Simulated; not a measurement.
# CH₄Ge (triplet): one geometry, many settings

What do other methods and options give for CH₄Ge (triplet) at this geometry, and how long do they take?

Program: an electronic-structure code, Gaussian basis. Level of theory: the settings change from run to run. These are calculated values, not measurements.

16 further runs of the same task are left out: 6 that didn't finish, 10 set aside as unsound or not needed.

**1. The system**

The geometry is a PBE0/def2-TZVP stationary point (not a proven minimum) of the parent state, kept for this charge and spin. No spin-orbit coupling is included. The filled d shell of Ge may be among the frozen orbitals whatever the setting's name suggests; the logs give the count.

6 atoms, charge 0, spin multiplicity 3.

Atoms are counted from 1 here; the program's logs count them from 0.

Bond lengths: Ge1–C2 1.963 Å, Ge1–H3 1.544 Å, Ge1–H4 1.540 Å, Ge1–H5 1.540 Å, C2–H6 1.109 Å. Angles: C2–Ge1–H3 120.4°, C2–Ge1–H4 104.4°, C2–Ge1–H5 104.4°, H3–Ge1–H4 109.4°, H3–Ge1–H5 109.4°, H4–Ge1–H5 108.2°, Ge1–C2–H6 108.7°.

Geometry (Å):

```tsv
atom	x (Å)	y (Å)	z (Å)
Ge1	0.0000	0.0143	0.2743
C2	0.0000	-0.1487	-1.6818
H3	0.0000	1.4061	0.9431
H4	1.2475	-0.7687	0.7247
H5	-1.2475	-0.7687	0.7247
H6	0.0000	0.8692	-2.1231
```

**2. MP2 on ROHF/def2-mTZVP**

in.yaml reads:

```yaml
crystal:
  periodic: [false, false, false]
  atoms:
    - {symbol: Ge, position_ang: [0.000000, 0.014339, 0.274342]}
    - {symbol: C, position_ang: [0.000000, -0.148650, -1.681807]}
    - {symbol: H, position_ang: [0.000002, 1.406130, 0.943111]}
    - {symbol: H, position_ang: [1.247538, -0.768698, 0.724686]}
    - {symbol: H, position_ang: [-1.247540, -0.768695, 0.724686]}
    - {symbol: H, position_ang: [0.000001, 0.869212, -2.123146]}
basis:
  gaussian: {orbitals: def2-mTZVP, fitting: {mean_field: def2-universal-jkfit}}
magnetization: {spin_polarized: false, initial_magnetization: 2}
hamiltonian: {pseudopotentials: {relativity: scalar}}
correlation: {method: mp2, electrons: outside_noble_gas}
accuracy: high
output: {forces: true}
```

On the command line:

```sh
$ dft run in.yaml --threads 1 --pin off --events-out ev --progress --plain --max-ram 2393MiB
```

Output:

```text
Functional definition: HF
  name "HF"
  cite "Fock, Z. Phys. 61, 126 (1930) doi:10.1007/BF01340294"
  parent pbe
  exchange = exact_x
  correlation = 0
413 factors; integrals over basis functions are off by at most 6.3e-1 eV
mean field evaluation 1: about -58029.5925 eV, gradient 1.5e1 eV
mean field evaluation 2: about -58031.1528 eV, gradient 7.0e0 eV
mean field evaluation 4: about -58031.4293 eV, gradient 7.3e-1 eV
mean field evaluation 8: about -58031.4374 eV, gradient 2.2e-8 eV
mean field -58031.43736441 eV, -2132.6159880210 hartree, gradient 2.2e-8 eV, S^2 2.000000; 0 other end points of the search recorded, 0 dependent functions left out
mean field evaluation 16: about -58031.5680 eV, gradient 9.9e-3 eV
15 core orbitals not correlated: weight in the atoms' cores, before any rotation towards them, 0.999 or more for the frozen orbitals, at most 0.001 for the correlated occupied ones
reference -58031.43736441 eV, -2132.6159880210 hartree; 7, 5 occupied and 45, 47 virtual orbitals, 413 factors
second order -4.60472968 eV of doubles, -0.07330351 eV of singles
the calculation of the forces begins
Total energy: -58036.11539760 eV, -2132.7879025699 hartree
Relativity: scalar
Atom 0 at     0.000000     0.014339     0.274342 Å, force    -0.000002    -1.727637     0.042477 eV/Å
Atom 1 at     0.000000    -0.148650    -1.681807 Å, force     0.000003     2.571938     1.081708 eV/Å
Atom 2 at     0.000002     1.406130     0.943111 Å, force     0.000000     0.018041    -0.562648 eV/Å
Atom 3 at     1.247538    -0.768698     0.724686 Å, force    -0.033862     0.130279     0.235091 eV/Å
Atom 4 at    -1.247540    -0.768695     0.724686 Å, force     0.033862     0.130279     0.235091 eV/Å
Atom 5 at     0.000001     0.869212    -2.123146 Å, force    -0.000001    -1.122899    -1.031718 eV/Å
Dipole moment:     0.000000     0.233051     0.052223 e Å
```

Run time: 1.3 s. Hardware: 1 thread of Arm Neoverse V2, shared host.

**3. CCSD on ROHF/cc-pVDZ**

Edit in.yaml of step 2 so:

```diff
@@ -10,7 +10,6 @@
 basis:
-  gaussian: {orbitals: def2-mTZVP, fitting: {mean_field: def2-universal-jkfit}}
+  gaussian: {orbitals: cc-pVDZ}
 magnetization: {spin_polarized: false, initial_magnetization: 2}
 hamiltonian: {pseudopotentials: {relativity: scalar}}
-correlation: {method: mp2, electrons: outside_noble_gas}
-accuracy: high
+correlation: {method: ccsd, electrons: outside_noble_gas}
 output: {forces: true}
```

The command is unchanged.

Output:

```text
Functional definition: HF
  name "HF"
  cite "Fock, Z. Phys. 61, 126 (1930) doi:10.1007/BF01340294"
  parent pbe
  exchange = exact_x
  correlation = 0
632 factors; integrals over basis functions are off by at most 8.7e-4 eV
mean field evaluation 1: about -58027.5965 eV, gradient 1.3e1 eV
mean field evaluation 2: about -58027.5990 eV, gradient 1.3e1 eV
mean field evaluation 4: about -58029.1038 eV, gradient 2.1e0 eV
mean field evaluation 8: about -58029.1460 eV, gradient 2.4e-3 eV
mean field evaluation 16: about -58029.1418 eV, gradient 2.2e-1 eV
mean field evaluation 32: about -58025.0969 eV, gradient 3.3e-3 eV
mean field -58029.14600923 eV, -2132.5317822714 hartree, gradient 1.3e-6 eV, S^2 2.000000; 0 other end points of the search recorded, 0 dependent functions left out
15 core orbitals not correlated: weight in the atoms' cores, before any rotation towards them, 0.999 or more for the frozen orbitals, at most 0.000 for the correlated occupied ones
reference -58029.14600923 eV, -2132.5317822714 hartree; 7, 5 occupied and 39, 41 virtual orbitals, 632 factors
second order -5.14585822 eV of doubles, -0.07408880 eV of singles
cycle   1  -6.04440381 eV  change   -8.2e-1 eV  update   6.6e-2
cycle   2  -6.32997095 eV  change   -2.9e-1 eV  update   2.4e-2
cycle   3  -6.35152163 eV  change   -2.2e-2 eV  update   8.7e-3
cycle   4  -6.35089067 eV  change    6.3e-4 eV  update   3.9e-3
cycle   5  -6.35120736 eV  change   -3.2e-4 eV  update   1.8e-3
cycle   6  -6.35149233 eV  change   -2.8e-4 eV  update   7.2e-4
cycle   7  -6.35173898 eV  change   -2.5e-4 eV  update   3.7e-4
cycle   8  -6.35179287 eV  change   -5.4e-5 eV  update   1.8e-4
cycle   9  -6.35172407 eV  change    6.9e-5 eV  update   7.9e-5
cycle  10  -6.35173496 eV  change   -1.1e-5 eV  update   3.4e-5
cycle  11  -6.35173599 eV  change   -1.0e-6 eV  update   1.5e-5
cycle  12  -6.35173698 eV  change   -9.9e-7 eV  update   6.5e-6
cycle  13  -6.35173238 eV  change    4.6e-6 eV  update   2.3e-6
cycle  14  -6.35173135 eV  change    1.0e-6 eV  update   7.7e-7
the calculation of the forces begins
Total energy: -58035.49774058 eV, -2132.7652040931 hartree
Relativity: scalar
Atom 0 at     0.000000     0.014339     0.274342 Å, force    -0.000002    -1.670762     0.156204 eV/Å
Atom 1 at     0.000000    -0.148650    -1.681807 Å, force     0.000002     1.893413     1.073149 eV/Å
Atom 2 at     0.000002     1.406130     0.943111 Å, force     0.000000     0.066152    -0.517603 eV/Å
Atom 3 at     1.247538    -0.768698     0.724686 Å, force     0.015006     0.101589     0.270093 eV/Å
Atom 4 at    -1.247540    -0.768695     0.724686 Å, force    -0.015006     0.101589     0.270093 eV/Å
Atom 5 at     0.000001     0.869212    -2.123146 Å, force    -0.000001    -0.491981    -1.251936 eV/Å
Dipole moment:     0.000000     0.211198     0.039068 e Å
```

Wall time 5 s (1 thread of Arm Neoverse V2, shared host).

From the report: correlation -6.3517 eV; T1 0.019; largest double amplitude 0.03.

**4. CASSCF(2,5)/STO-3G**

Edit in.yaml of step 3 so:

```diff
@@ -10,6 +10,4 @@
 basis:
-  gaussian: {orbitals: cc-pVDZ}
+  gaussian: {orbitals: STO-3G}
 magnetization: {spin_polarized: false, initial_magnetization: 2}
-hamiltonian: {pseudopotentials: {relativity: scalar}}
-correlation: {method: ccsd, electrons: outside_noble_gas}
-output: {forces: true}
+correlation: {active_space: {window: {electrons: 2, orbitals: 5}}}
```

Launched as before.

Output:

```text
Functional definition: HF
  name "HF"
  cite "Fock, Z. Phys. 61, 126 (1930) doi:10.1007/BF01340294"
  parent pbe
  exchange = exact_x
  correlation = 0
296 factors; integrals over basis functions are off by at most 3.5e-5 eV
mean field evaluation 1: about -56907.6600 eV, gradient 9.2e0 eV
mean field evaluation 2: about -56907.6787 eV, gradient 9.2e0 eV
mean field evaluation 4: about -56908.9398 eV, gradient 9.4e-1 eV
mean field evaluation 8: about -56908.9507 eV, gradient 5.3e-3 eV
mean field -56908.95067302 eV, -2091.3653629613 hartree, gradient 5.2e-6 eV, S^2 2.000000; 0 other end points of the search recorded, 0 dependent functions left out
reference -56908.95067302 eV, -2091.3653629613 hartree; 22, 20 occupied and 5, 7 virtual orbitals, 296 factors
state -56908.95506316 eV, -2091.3655242958 hartree
Total energy: -56908.95506316 eV, -2091.3655242958 hartree
```

Run time: 0.42 s. Hardware: 1 thread of Arm Neoverse V2, shared host.

From the report: 25 determinants; active occupations 1.00, 1.00, 0.00, 0.00, 0.00.

**5. BCCD on UHF/cc-pVDZ**

Edit in.yaml of step 4 so:

```diff
@@ -10,4 +10,6 @@
 basis:
-  gaussian: {orbitals: STO-3G}
-magnetization: {spin_polarized: false, initial_magnetization: 2}
-correlation: {active_space: {window: {electrons: 2, orbitals: 5}}}
+  gaussian: {orbitals: cc-pVDZ}
+magnetization: {spin_polarized: true, initial_magnetization: 2}
+correlation: {method: bccd, electrons: outside_noble_gas, diis_vectors: 4}
+scf: {lower_state_search: off}
+output: {forces: true}
```

Same command.

Output:

```text
Functional definition: HF
  name "HF"
  cite "Fock, Z. Phys. 61, 126 (1930) doi:10.1007/BF01340294"
  parent pbe
  exchange = exact_x
  correlation = 0
these checks for a lower state are left out or cut short: starts, cluster_reference, orbital_swaps, neighbouring_geometries, increment
632 factors; integrals over basis functions are off by at most 8.7e-4 eV
mean field evaluation 1: about -57561.6194 eV, gradient 1.1e1 eV
mean field evaluation 2: about -57561.6223 eV, gradient 1.1e1 eV
mean field evaluation 4: about -57563.1256 eV, gradient 1.8e0 eV
mean field evaluation 8: about -57563.1948 eV, gradient 5.8e-2 eV
mean field -57563.19483379 eV, -2115.4083924070 hartree, gradient 1.5e-6 eV, S^2 2.016418; 0 other end points of the search recorded, 0 dependent functions left out
15 core orbitals not correlated: weight in the atoms' cores, before any rotation towards them, 0.999 or more for the frozen orbitals, at most 0.000 for the correlated occupied ones
reference -57563.19483379 eV, -2115.4083924070 hartree; 7, 5 occupied and 39, 41 virtual orbitals, 632 factors
second order -5.08632881 eV of doubles, -0.00000000 eV of singles
cycle   1  -5.91518001 eV  change   -8.3e-1 eV  update   6.5e-2
cycle   2  -6.19120480 eV  change   -2.8e-1 eV  update   2.4e-2
cycle   3  -6.20887078 eV  change   -1.8e-2 eV  update   9.2e-3
cycle   4  -6.20615677 eV  change    2.7e-3 eV  update   4.1e-3
cycle   5  -6.20588206 eV  change    2.7e-4 eV  update   1.8e-3
cycle   6  -6.20611274 eV  change   -2.3e-4 eV  update   6.8e-4
cycle   7  -6.20629065 eV  change   -1.8e-4 eV  update   3.8e-4
cycle   8  -6.20629711 eV  change   -6.5e-6 eV  update   2.0e-4
cycle   9  -6.20629698 eV  change    1.3e-7 eV  update   1.0e-4
cycle  10  -6.20624213 eV  change    5.5e-5 eV  update   4.4e-5
cycle  11  -6.20623050 eV  change    1.2e-5 eV  update   2.1e-5
cycle  12  -6.20622693 eV  change    3.6e-6 eV  update   9.3e-6
cycle  13  -6.20622991 eV  change   -3.0e-6 eV  update   4.8e-6
cycle  14  -6.20623116 eV  change   -1.3e-6 eV  update   1.7e-6
the calculation of the forces begins
mean field evaluation 16: about -57563.1948 eV, gradient 1.5e-6 eV
Total energy: -57569.40106495 eV, -2115.6364671955 hartree
Atom 0 at     0.000000     0.014339     0.274342 Å, force    -0.000002    -1.664196     0.151712 eV/Å
Atom 1 at     0.000000    -0.148650    -1.681807 Å, force     0.000002     1.892631     0.981130 eV/Å
Atom 2 at     0.000002     1.406130     0.943111 Å, force     0.000000     0.160317    -0.475144 eV/Å
Atom 3 at     1.247538    -0.768698     0.724686 Å, force     0.101744     0.050453     0.302886 eV/Å
Atom 4 at    -1.247540    -0.768695     0.724686 Å, force    -0.101744     0.050453     0.302886 eV/Å
Atom 5 at     0.000001     0.869212    -2.123146 Å, force    -0.000001    -0.489658    -1.263470 eV/Å
Dipole moment:     0.000000     0.213132     0.037655 e Å
Checks for a lower state left out: starts, cluster_reference, orbital_swaps, neighbouring_geometries, increment
```

It took 6 s on 1 thread of Arm Neoverse V2, shared host.

From the report: ⟨S²⟩ of the determinant 2.016 (pure triplet: 2.00); correlation -6.2062 eV; largest double amplitude 0.02.

**6. CCSD(T) on UHF/cc-pVDZ**

Edit in.yaml of step 5 so:

```diff
@@ -12,4 +12,3 @@
 magnetization: {spin_polarized: true, initial_magnetization: 2}
-correlation: {method: bccd, electrons: outside_noble_gas, diis_vectors: 4}
+correlation: {method: ccsd_t, electrons: outside_noble_gas}
 scf: {lower_state_search: off}
-output: {forces: true}
```

Launched as before.

Output:

```text
Functional definition: HF
  name "HF"
  cite "Fock, Z. Phys. 61, 126 (1930) doi:10.1007/BF01340294"
  parent pbe
  exchange = exact_x
  correlation = 0
these checks for a lower state are left out or cut short: stability, starts, cluster_reference, orbital_swaps, neighbouring_geometries, increment
632 factors; integrals over basis functions are off by at most 8.7e-4 eV
mean field evaluation 1: about -57561.6194 eV, gradient 1.1e1 eV
mean field evaluation 2: about -57561.6223 eV, gradient 1.1e1 eV
mean field evaluation 4: about -57563.1256 eV, gradient 1.8e0 eV
mean field evaluation 8: about -57563.1948 eV, gradient 5.8e-2 eV
mean field -57563.19483379 eV, -2115.4083924070 hartree, gradient 1.5e-6 eV, S^2 2.016418; 0 other end points of the search recorded, 0 dependent functions left out
15 core orbitals not correlated: weight in the atoms' cores, before any rotation towards them, 0.999 or more for the frozen orbitals, at most 0.000 for the correlated occupied ones
reference -57563.19483379 eV, -2115.4083924070 hartree; 7, 5 occupied and 39, 41 virtual orbitals, 632 factors
second order -5.08632881 eV of doubles, -0.00000000 eV of singles
cycle   1  -5.90208407 eV  change   -8.2e-1 eV  update   6.5e-2
cycle   2  -6.18759431 eV  change   -2.9e-1 eV  update   2.4e-2
cycle   3  -6.21066889 eV  change   -2.3e-2 eV  update   8.9e-3
cycle   4  -6.21095130 eV  change   -2.8e-4 eV  update   3.9e-3
cycle   5  -6.21167734 eV  change   -7.3e-4 eV  update   1.7e-3
cycle   6  -6.21194556 eV  change   -2.7e-4 eV  update   6.3e-4
cycle   7  -6.21213412 eV  change   -1.9e-4 eV  update   3.3e-4
cycle   8  -6.21216738 eV  change   -3.3e-5 eV  update   1.7e-4
cycle   9  -6.21210474 eV  change    6.3e-5 eV  update   7.1e-5
cycle  10  -6.21211701 eV  change   -1.2e-5 eV  update   3.2e-5
cycle  11  -6.21211956 eV  change   -2.5e-6 eV  update   1.4e-5
perturbative correction -0.13854869 eV, -0.0050915703 hartree
Total energy: -57569.54550203 eV, -2115.6417751602 hartree
Checks for a lower state left out: stability, starts, cluster_reference, orbital_swaps, neighbouring_geometries, increment
```

Run time: 1.5 s. Hardware: 1 thread of Arm Neoverse V2, shared host.

From the report: ⟨S²⟩ of the determinant 2.016 (pure triplet: 2.00); correlation -6.3507 eV; T1 0.014; largest double amplitude 0.03.

**7. CCSD(T) on ROHF/cc-pVDZ**

Edit in.yaml of step 6 so:

```diff
@@ -11,3 +11,3 @@
   gaussian: {orbitals: cc-pVDZ}
-magnetization: {spin_polarized: true, initial_magnetization: 2}
+magnetization: {spin_polarized: false, initial_magnetization: 2}
 correlation: {method: ccsd_t, electrons: outside_noble_gas}
```

The command is unchanged.

Output:

```text
Functional definition: HF
  name "HF"
  cite "Fock, Z. Phys. 61, 126 (1930) doi:10.1007/BF01340294"
  parent pbe
  exchange = exact_x
  correlation = 0
these checks for a lower state are left out or cut short: stability, starts, cluster_reference, orbital_swaps, neighbouring_geometries, increment
632 factors; integrals over basis functions are off by at most 8.7e-4 eV
mean field evaluation 1: about -57561.5100 eV, gradient 1.3e1 eV
mean field evaluation 2: about -57561.5128 eV, gradient 1.3e1 eV
mean field evaluation 4: about -57563.0219 eV, gradient 2.1e0 eV
mean field evaluation 8: about -57563.0634 eV, gradient 2.5e-3 eV
mean field -57563.06344526 eV, -2115.4035639676 hartree, gradient 1.3e-6 eV, S^2 2.000000; 0 other end points of the search recorded, 0 dependent functions left out
15 core orbitals not correlated: weight in the atoms' cores, before any rotation towards them, 0.999 or more for the frozen orbitals, at most 0.000 for the correlated occupied ones
reference -57563.06344526 eV, -2115.4035639676 hartree; 7, 5 occupied and 39, 41 virtual orbitals, 632 factors
second order -5.13566791 eV of doubles, -0.07424628 eV of singles
cycle   1  -6.03502383 eV  change   -8.2e-1 eV  update   6.6e-2
cycle   2  -6.31982842 eV  change   -2.8e-1 eV  update   2.4e-2
cycle   3  -6.34107385 eV  change   -2.1e-2 eV  update   8.7e-3
cycle   4  -6.34037920 eV  change    6.9e-4 eV  update   3.9e-3
cycle   5  -6.34068304 eV  change   -3.0e-4 eV  update   1.8e-3
cycle   6  -6.34096992 eV  change   -2.9e-4 eV  update   7.1e-4
cycle   7  -6.34121391 eV  change   -2.4e-4 eV  update   3.7e-4
cycle   8  -6.34126753 eV  change   -5.4e-5 eV  update   1.8e-4
cycle   9  -6.34119897 eV  change    6.9e-5 eV  update   7.8e-5
cycle  10  -6.34120960 eV  change   -1.1e-5 eV  update   3.3e-5
cycle  11  -6.34121078 eV  change   -1.2e-6 eV  update   1.5e-5
perturbative correction -0.14022940 eV, -0.0051533355 hartree
Total energy: -57569.54488545 eV, -2115.6417525011 hartree
Checks for a lower state left out: stability, starts, cluster_reference, orbital_swaps, neighbouring_geometries, increment
```

It took 1.5 s on 1 thread of Arm Neoverse V2, shared host.

From the report: correlation -6.4814 eV; T1 0.019; largest double amplitude 0.03.

**8. MP2 on ROHF/STO-3G**

Edit in.yaml of step 7 so:

```diff
@@ -10,5 +10,7 @@
 basis:
-  gaussian: {orbitals: cc-pVDZ}
+  gaussian: {orbitals: STO-3G}
 magnetization: {spin_polarized: false, initial_magnetization: 2}
-correlation: {method: ccsd_t, electrons: outside_noble_gas}
-scf: {lower_state_search: off}
+correlation: {method: mp2, electrons: outside_noble_gas}
+accuracy: high
+scf: {lower_state_search: full}
+output: {forces: true}
```

Same command.

Output:

```text
Functional definition: HF
  name "HF"
  cite "Fock, Z. Phys. 61, 126 (1930) doi:10.1007/BF01340294"
  parent pbe
  exchange = exact_x
  correlation = 0
408 factors; integrals over basis functions are off by at most 5.4e-9 eV
mean field evaluation 1: about -56907.6501 eV, gradient 9.2e0 eV
mean field evaluation 2: about -56907.6796 eV, gradient 9.2e0 eV
mean field evaluation 4: about -56908.9393 eV, gradient 9.4e-1 eV
mean field evaluation 8: about -56908.9510 eV, gradient 7.3e-3 eV
mean field evaluation 16: about -56814.1452 eV, gradient 9.5e1 eV
mean field evaluation 32: about -56908.9509 eV, gradient 1.1e-1 eV
mean field evaluation 64: about -56908.9510 eV, gradient 9.2e-5 eV
mean field evaluation 96: about -56908.9510 eV, gradient 1.2e-7 eV
mean field -56908.95095362 eV, -2091.3653732730 hartree, gradient 1.8e-8 eV, S^2 2.000000; 5 other end points of the search recorded, 0 dependent functions left out
15 core orbitals not correlated, not the lowest: weight in the atoms' cores, before any rotation towards them, 0.788 or more for the frozen orbitals, at most 0.227 for the correlated occupied ones
reference -56908.95095362 eV, -2091.3653732730 hartree; 7, 5 occupied and 5, 7 virtual orbitals, 408 factors
second order -1.63724754 eV of doubles, -0.03999877 eV of singles
the calculation of the forces begins
Total energy: -56910.62819992 eV, -2091.4270109378 hartree
Atom 0 at     0.000000     0.014339     0.274342 Å, force    -0.000003    -2.046283     0.661350 eV/Å
Atom 1 at     0.000000    -0.148650    -1.681807 Å, force     0.000003     2.310525     2.198106 eV/Å
Atom 2 at     0.000002     1.406130     0.943111 Å, force    -0.000002    -1.468649    -1.248371 eV/Å
Atom 3 at     1.247538    -0.768698     0.724686 Å, force    -1.351056     0.951851    -0.154146 eV/Å
Atom 4 at    -1.247540    -0.768695     0.724686 Å, force     1.351059     0.951847    -0.154146 eV/Å
Atom 5 at     0.000001     0.869212    -2.123146 Å, force    -0.000001    -0.699290    -1.302794 eV/Å
Dipole moment:     0.000000     0.123588     0.015252 e Å
```

Run time: 0.75 s. Hardware: 1 thread of Arm Neoverse V2, shared host.

(Part 1 of 2 ends here.)
